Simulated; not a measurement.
# Si in [Ne] 3s2 3p2: an all-electron calculation

Wanted: eigenvalues, radial structure and energy terms of neutral silicon.

Method: scalar-relativistic Kohn-Sham, B86b exchange with PBE correlation, spin-polarised, spherical densities, point nucleus; open shells are filled with parallel spins first. Code: a radial shooting solver on a logarithmic mesh, Libxc functionals.

### 1 The atom as given

* element: silicon (Z = 14)
* charge: 0
* electrons: 14
* configuration: [Ne] 3s2 3p2

The outer shells:

Si
```
[Ne] core
3s [↑↓]
3p [↑ ][↑ ][  ]
```

### 2 The run

Input:

```text
Z 14
configuration [Ne] 3s2 3p2 4s0 3d0
relativity scalar-relativistic
functional b86_mgc,pbe
spin polarised
nucleus point
c 137.035999084
```

On the command line:

```sh
python run_ks.py task.json out
```

The same process makes all the runs of this session.

Q: Predict the outcome of this run.

The runs gave:

```
                        quantity                   value
                    total energy      -289.99718 hartree
exchange-correlation share of it                  7.18 %
                            −T/E                  1.0025
          highest occupied level        3p up, -4.635 eV
    most extended occupied level  3p up, <r> = 2.74 bohr
 radius at density 0.001 e/bohr³               4.41 bohr
    maxima of the radial density                       3
         ionisation energy, NIST         8.152 (exp.) eV
```

The radial density shows 3 maxima for 3 occupied principal shells. −T/E is 1.002: with relativity the kinetic term as defined here no longer equals −E. The top level binds by 4.635 eV, 57 % of the NIST ionisation energy of 8.152 eV; the potential of a semilocal functional falls off too fast, so its top eigenvalue is too shallow. Open shells are spherical and high-spin; term and fine-structure splittings are not resolved.

**Sources of the measured values.**

From NIST: ionisation energy of Si 8.15168 eV.

Time and hardware: the run behind this needed 0.19 s on one thread of Arm Neoverse N1. The host was shared with other jobs.
